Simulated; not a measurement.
# BeBH (triplet): from Hartree-Fock to the top rungs at distance B1–Be2 = 4.943 Å, cc-pVDZ

Aim: climb from Hartree-Fock through coupled cluster and multireference methods for BeBH (triplet) at one geometry and basis, and see what each rung misses.

Program: an electronic-structure code, Gaussian basis. Level of theory: cc-pVDZ, core rule «outside noble gas», up to 2 orbitals frozen. These are calculated values, not measurements.

The runs, in order: UHF; CCSD(T) on ROHF; CCSD(T) on UHF; BCCD(T) on ROHF; CISD; CCSDT(Q) on ROHF; CCSDT(Q) on UHF; CASSCF and MRCISD+Q, 4 electrons in 4 orbitals; CASSCF and NEVPT2, 4 electrons in 4 orbitals; CASSCF and MRCISD+Q, 6 electrons in 9 orbitals; CASSCF and NEVPT2, 6 electrons in 9 orbitals; Full CI.

23 further runs of the same task are left out: 10 for a known fault of the program, 11 that didn't finish, 2 set aside as unsound or not needed.

### 1 The system

The geometry derives from a PBE0/def2-TZVP stationary point (not a proven minimum). One bond is set to the value named and the two fragments are kept rigid.

3 atoms, charge 0, spin multiplicity 3.

Atoms are counted from 1 here; the program's logs count them from 0.

Bond lengths: B1–H3 1.189 Å.

In the tables R marks a restricted open-shell determinant and U an unrestricted one; 'valence' is the active space of 6 electrons in 9 orbitals; 'pair' is the active space of 4 electrons in 4 orbitals; energies count from the table's Hartree-Fock row.

### 2 UHF

in.yaml

```yaml
crystal:
  periodic: [false, false, false]
  atoms:
    - {symbol: B, position_ang: [0.000000, 0.000000, 1.251202]}
    - {symbol: Be, position_ang: [0.000000, 0.000000, -3.691798]}
    - {symbol: H, position_ang: [0.000000, 0.000000, 2.440597]}
basis:
  gaussian: {orbitals: cc-pVDZ}
magnetization: {spin_polarized: true, initial_magnetization: 2}
hamiltonian: {xc: hf}
output: {orbitals: {seedname: orbitals}}
```

Command:

```console
> dft run in.yaml --threads 1 --pin off --events-out ev --progress --plain --max-ram 2393MiB
```

Output:

```text
Functional definition: HF
  name "HF"
  cite "Fock, Z. Phys. 61, 126 (1930) doi:10.1007/BF01340294"
  parent pbe
  exchange = exact_x
  correlation = 0
307 factors; integrals over basis functions are off by at most 7.2e-4 eV
mean field evaluation 1: about -1078.8007 eV, gradient 7.0e0 eV
mean field evaluation 2: about -1078.8012 eV, gradient 7.0e0 eV
mean field evaluation 4: about -1079.8088 eV, gradient 1.2e0 eV
mean field evaluation 8: about -1079.8578 eV, gradient 3.6e-2 eV
mean field evaluation 16: about -1079.8654 eV, gradient 1.6e-1 eV
mean field evaluation 32: about -1079.5606 eV, gradient 2.0e0 eV
mean field evaluation 64: about -1074.6383 eV, gradient 8.4e0 eV
mean field evaluation 96: about -1071.0536 eV, gradient 8.6e0 eV
mean field evaluation 128: about -1079.8630 eV, gradient 2.5e-3 eV
mean field evaluation 160: about -1078.5934 eV, gradient 3.8e-1 eV
mean field evaluation 192: about -1079.8644 eV, gradient 1.6e-1 eV
mean field evaluation 224: about -1079.8653 eV, gradient 2.2e-2 eV
mean field evaluation 256: about -1078.5324 eV, gradient 2.1e0 eV
mean field -1079.86696455 eV, -39.6843789872 hartree, gradient 4.0e-6 eV, S^2 2.126116; 10 other end points of the search recorded, 0 dependent functions left out
reference -1079.86696455 eV, -39.6843789872 hartree; 6, 4 occupied and 27, 29 virtual orbitals, 307 factors
Total energy: -1079.86696455 eV, -39.6843789872 hartree
```

Wall time 0.54 s (1 thread of Arm Neoverse V1, shared host).

From the report: ⟨S²⟩ of the determinant 2.126 (pure triplet: 2.00).

### 3 CCSD(T) on ROHF

Changes to in.yaml since step 2:

```diff
@@ -8,4 +8,4 @@
   gaussian: {orbitals: cc-pVDZ}
-magnetization: {spin_polarized: true, initial_magnetization: 2}
-hamiltonian: {xc: hf}
-output: {orbitals: {seedname: orbitals}}
+magnetization: {spin_polarized: false, initial_magnetization: 2}
+correlation: {method: ccsd_t, electrons: outside_noble_gas}
+output: {forces: true}
```

Same command.

Output, cut to the lines that bear on the results:

```text
Functional definition: HF
  name "HF"
  cite "Fock, Z. Phys. 61, 126 (1930) doi:10.1007/BF01340294"
  parent pbe
[...]
307 factors; integrals over basis functions are off by at most 7.2e-4 eV
[...]
mean field -1079.82792454 eV, -39.6829442933 hartree, gradient 3.7e-6 eV, S^2 2.000000; 4 other end points of the search recorded, 0 dependent functions left out
[...]
determinant -1079.82792454 eV, -39.6829442933 hartree, with singles and doubles -1082.55401426 eV, -39.7831262427 hartree
determinant -1078.59680508 eV, -39.6377014875 hartree, with singles and doubles -1081.07459467 eV, -39.7287585753 hartree
determinant -1078.50091286 eV, -39.6341775135 hartree, with singles and doubles -1080.99650602 eV, -39.7258888705 hartree
2 core orbitals not correlated: weight in the atoms' cores, before any rotation towards them, 1.000 or more for the frozen orbitals, at most 0.000 for the correlated occupied ones
reference -1079.82792454 eV, -39.6829442933 hartree; 4, 2 occupied and 27, 29 virtual orbitals, 307 factors
second order -1.79665399 eV of doubles, -0.02170428 eV of singles
cycle   1  -2.72709359 eV  change   -1.0e-3 eV  update   4.0e-4
[...]
cycle   9  -2.72808841 eV  change   -1.4e-6 eV  update   1.1e-6
perturbative correction -0.02314393 eV, -0.0008505239 hartree
[...]
Total energy: -1082.57915689 eV, -39.7840502171 hartree
Atom 0 at     0.000000     0.000000     1.251202 Å, force     0.000000    -0.000000    -0.546401 eV/Å
Atom 1 at     0.000000     0.000000    -3.691798 Å, force    -0.000000    -0.000000     0.003856 eV/Å
Atom 2 at     0.000000     0.000000     2.440597 Å, force     0.000000     0.000000     0.542545 eV/Å
Dipole moment:    -0.000000     0.000000     0.055258 e Å
```

It took 1.6 s on 1 thread of Arm Neoverse V1, shared host.

From the report: correlation -2.7512 eV; T1 0.020; largest double amplitude 0.15.

### 4 CCSD(T) on UHF

Changes to in.yaml since step 3:

```diff
@@ -8,3 +8,3 @@
   gaussian: {orbitals: cc-pVDZ}
-magnetization: {spin_polarized: false, initial_magnetization: 2}
+magnetization: {spin_polarized: true, initial_magnetization: 2}
 correlation: {method: ccsd_t, electrons: outside_noble_gas}
```

Launched as before.

Output, cut to the lines that bear on the results:

```text
Functional definition: HF
  name "HF"
  cite "Fock, Z. Phys. 61, 126 (1930) doi:10.1007/BF01340294"
  parent pbe
[...]
307 factors; integrals over basis functions are off by at most 7.2e-4 eV
[...]
mean field -1079.86696455 eV, -39.6843789872 hartree, gradient 1.9e-6 eV, S^2 2.126113; 25 other end points of the search recorded, 0 dependent functions left out
determinant -1079.86696455 eV, -39.6843789872 hartree, with singles and doubles -1082.55282053 eV, -39.7830823737 hartree
determinant -1078.76632269 eV, -39.6439311446 hartree, with singles and doubles -1081.02595779 eV, -39.7269712030 hartree
determinant -1078.76434505 eV, -39.6438584677 hartree, with singles and doubles -1081.02644755 eV, -39.7269892014 hartree
determinant -1078.59714782 eV, -39.6377140831 hartree, with singles and doubles -1081.07489834 eV, -39.7287697352 hartree
[...]
determinant -1079.85770662 eV, -39.6840387646 hartree, with singles and doubles -1082.55670691 eV, -39.7832251958 hartree
2 core orbitals not correlated: weight in the atoms' cores, before any rotation towards them, 1.000 or more for the frozen orbitals, at most 0.000 for the correlated occupied ones
reference -1079.85770662 eV, -39.6840387646 hartree; 4, 2 occupied and 27, 29 virtual orbitals, 307 factors
second order -1.79236194 eV of doubles, -0.00000000 eV of singles
cycle   1  -2.69900005 eV  change    2.4e-7 eV  update   4.9e-6
[...]
cycle   5  -2.69900232 eV  change    7.9e-7 eV  update   4.6e-7
perturbative correction -0.02282988 eV, -0.0008389825 hartree
[...]
Total energy: -1082.57953882 eV, -39.7840642529 hartree
Atom 0 at     0.000000     0.000000     1.251202 Å, force    -0.000000     0.000000    -0.546943 eV/Å
Atom 1 at     0.000000     0.000000    -3.691798 Å, force     0.000000     0.000000     0.003852 eV/Å
Atom 2 at     0.000000     0.000000     2.440597 Å, force    -0.000000    -0.000000     0.543092 eV/Å
Dipole moment:    -0.000000    -0.000000     0.055298 e Å
```

It took 3.3 s on 1 thread of Arm Neoverse V1, shared host.

From the report: ⟨S²⟩ of the determinant 2.003 (pure triplet: 2.00); correlation -2.7218 eV; T1 0.018; largest double amplitude 0.15.

### 5 BCCD(T) on ROHF

Changes to in.yaml since step 4:

```diff
@@ -8,4 +8,3 @@
   gaussian: {orbitals: cc-pVDZ}
-magnetization: {spin_polarized: true, initial_magnetization: 2}
-correlation: {method: ccsd_t, electrons: outside_noble_gas}
-output: {forces: true}
+magnetization: {spin_polarized: false, initial_magnetization: 2}
+correlation: {method: bccd_t, electrons: outside_noble_gas}
```

Launched as before.

Output, cut to the lines that bear on the results:

```text
Functional definition: HF
  name "HF"
  cite "Fock, Z. Phys. 61, 126 (1930) doi:10.1007/BF01340294"
  parent pbe
[...]
307 factors; integrals over basis functions are off by at most 7.2e-4 eV
[...]
mean field -1079.82792454 eV, -39.6829442933 hartree, gradient 3.7e-6 eV, S^2 2.000000; 4 other end points of the search recorded, 0 dependent functions left out
[...]
determinant -1079.82792454 eV, -39.6829442933 hartree, with singles and doubles -1082.55401426 eV, -39.7831262427 hartree
determinant -1078.59680508 eV, -39.6377014875 hartree, with singles and doubles -1081.07459467 eV, -39.7287585753 hartree
determinant -1078.50091286 eV, -39.6341775135 hartree, with singles and doubles -1080.99650602 eV, -39.7258888705 hartree
2 core orbitals not correlated: weight in the atoms' cores, before any rotation towards them, 1.000 or more for the frozen orbitals, at most 0.000 for the correlated occupied ones
reference -1079.82792454 eV, -39.6829442933 hartree; 4, 2 occupied and 27, 29 virtual orbitals, 307 factors
second order -1.79665399 eV of doubles, -0.02170428 eV of singles
cycle   1  -2.72868763 eV  change   -2.6e-3 eV  update   2.6e-3
[...]
cycle   9  -2.72815893 eV  change   -5.3e-7 eV  update   5.4e-6
perturbative correction -0.02313283 eV, -0.0008501159 hartree
Total energy: -1082.57921630 eV, -39.7840524006 hartree
```

Run time: 1.3 s. Hardware: 1 thread of Arm Neoverse V1, shared host.

From the report: correlation -2.7513 eV; largest double amplitude 0.15.

### 6 CISD

Changes to in.yaml since step 5:

```diff
@@ -9,2 +9,2 @@
 magnetization: {spin_polarized: false, initial_magnetization: 2}
-correlation: {method: bccd_t, electrons: outside_noble_gas}
+correlation: {active_space: {ras: {orbitals: [2, 2, 27], electrons: 6, max_holes: 2, max_particles: 2}, fixed_orbitals: true}}
```

Launched as before.

Output:

```text
Functional definition: HF
  name "HF"
  cite "Fock, Z. Phys. 61, 126 (1930) doi:10.1007/BF01340294"
  parent pbe
  exchange = exact_x
  correlation = 0
307 factors; integrals over basis functions are off by at most 7.2e-4 eV
mean field evaluation 1: about -1078.6416 eV, gradient 7.5e0 eV
mean field evaluation 2: about -1078.6419 eV, gradient 7.5e0 eV
mean field evaluation 4: about -1079.7459 eV, gradient 1.9e0 eV
mean field evaluation 8: about -1079.8279 eV, gradient 7.9e-4 eV
mean field evaluation 16: about -1079.8279 eV, gradient 2.7e-4 eV
mean field -1079.82792454 eV, -39.6829442933 hartree, gradient 3.7e-6 eV, S^2 2.000000; 3 other end points of the search recorded, 0 dependent functions left out
reference -1079.82792454 eV, -39.6829442933 hartree; 6, 4 occupied and 27, 29 virtual orbitals, 307 factors
state -1082.39178658 eV, -39.7771644853 hartree
Total energy: -1082.39178658 eV, -39.7771644853 hartree
```

Wall time 0.72 s (1 thread of Arm Neoverse V1, shared host).

From the report: 8,248 determinants.

### 7 CCSDT(Q) on ROHF

Changes to in.yaml since step 6:

```diff
@@ -9,2 +9,2 @@
 magnetization: {spin_polarized: false, initial_magnetization: 2}
-correlation: {active_space: {ras: {orbitals: [2, 2, 27], electrons: 6, max_holes: 2, max_particles: 2}, fixed_orbitals: true}}
+correlation: {method: ccsdt_q, electrons: outside_noble_gas}
```

Launched as before.

Output, cut to the lines that bear on the results:

```text
Functional definition: HF
  name "HF"
  cite "Fock, Z. Phys. 61, 126 (1930) doi:10.1007/BF01340294"
  parent pbe
[...]
556 factors; integrals over basis functions are off by at most 1.2e-7 eV
[...]
mean field -1079.82793270 eV, -39.6829445932 hartree, gradient 3.7e-6 eV, S^2 2.000000; 4 other end points of the search recorded, 0 dependent functions left out
[...]
determinant -1079.82793270 eV, -39.6829445932 hartree, with singles and doubles -1082.55409202 eV, -39.7831291002 hartree
determinant -1078.59690148 eV, -39.6377050300 hartree, with singles and doubles -1081.07467872 eV, -39.7287616642 hartree
determinant -1078.50101083 eV, -39.6341811139 hartree, with singles and doubles -1080.99659047 eV, -39.7258919739 hartree
2 core orbitals not correlated: weight in the atoms' cores, before any rotation towards them, 1.000 or more for the frozen orbitals, at most 0.000 for the correlated occupied ones
reference -1079.82793270 eV, -39.6829445932 hartree; 4, 2 occupied and 27, 29 virtual orbitals, 556 factors
second order -1.79671097 eV of doubles, -0.02170435 eV of singles
cycle   1  -2.34479978 eV  change   -5.3e-1 eV  update   8.5e-2
[...]
cycle  25  -2.76067639 eV  change   -9.7e-9 eV  update   4.5e-7
perturbative correction -0.00025863 eV, -0.0000095045 hartree
Total energy: -1082.58886772 eV, -39.7844070836 hartree
```

Run time: 4.8 s. Hardware: 1 thread of Arm Neoverse V1, shared host.

From the report: correlation -2.7609 eV; T1 0.020; largest double amplitude 0.15.

### 8 CCSDT(Q) on UHF

Changes to in.yaml since step 7:

```diff
@@ -8,3 +8,3 @@
   gaussian: {orbitals: cc-pVDZ}
-magnetization: {spin_polarized: false, initial_magnetization: 2}
+magnetization: {spin_polarized: true, initial_magnetization: 2}
 correlation: {method: ccsdt_q, electrons: outside_noble_gas}
```

Same command.

Output, cut to the lines that bear on the results:

```text
Functional definition: HF
  name "HF"
  cite "Fock, Z. Phys. 61, 126 (1930) doi:10.1007/BF01340294"
  parent pbe
[...]
556 factors; integrals over basis functions are off by at most 1.2e-7 eV
[...]
mean field -1079.86697914 eV, -39.6843795234 hartree, gradient 1.5e-6 eV, S^2 2.126170; 24 other end points of the search recorded, 0 dependent functions left out
determinant -1079.86697914 eV, -39.6843795234 hartree, with singles and doubles -1082.55289959 eV, -39.7830852791 hartree
determinant -1078.76642061 eV, -39.6439347432 hartree, with singles and doubles -1081.02603227 eV, -39.7269739403 hartree
determinant -1078.59724421 eV, -39.6377176252 hartree, with singles and doubles -1081.07498155 eV, -39.7287727930 hartree
determinant -1078.50136778 eV, -39.6341942315 hartree, with singles and doubles -1080.99682661 eV, -39.7259006519 hartree
[...]
determinant -1077.06267301 eV, -39.5813231737 hartree, with singles and doubles -1079.35249938 eV, -39.6654727407 hartree
determinant -1079.85771522 eV, -39.6840390804 hartree, with singles and doubles -1082.55461628 eV, -39.7831483664 hartree
determinant -1079.86697914 eV, -39.6843795234 hartree, with singles and doubles -1082.55667745 eV, -39.7832241131 hartree
determinant -1079.85771522 eV, -39.6840390804 hartree, with singles and doubles -1082.55678424 eV, -39.7832280376 hartree
[...]
2 core orbitals not correlated: weight in the atoms' cores, before any rotation towards them, 1.000 or more for the frozen orbitals, at most 0.000 for the correlated occupied ones
reference -1079.85771522 eV, -39.6840390804 hartree; 4, 2 occupied and 27, 29 virtual orbitals, 556 factors
second order -1.79242133 eV of doubles, -0.00000000 eV of singles
cycle   1  -2.31498540 eV  change   -5.2e-1 eV  update   8.5e-2
[...]
cycle  28  -2.73124131 eV  change    1.8e-8 eV  update   3.5e-7
perturbative correction -0.00025964 eV, -0.0000095415 hartree
Total energy: -1082.58921617 eV, -39.7844198889 hartree
```

Wall time 7 s (1 thread of Arm Neoverse V1, shared host).

From the report: ⟨S²⟩ of the determinant 2.003 (pure triplet: 2.00); correlation -2.7315 eV; T1 0.018; largest double amplitude 0.15.

(Part 1 of 2 ends here.)
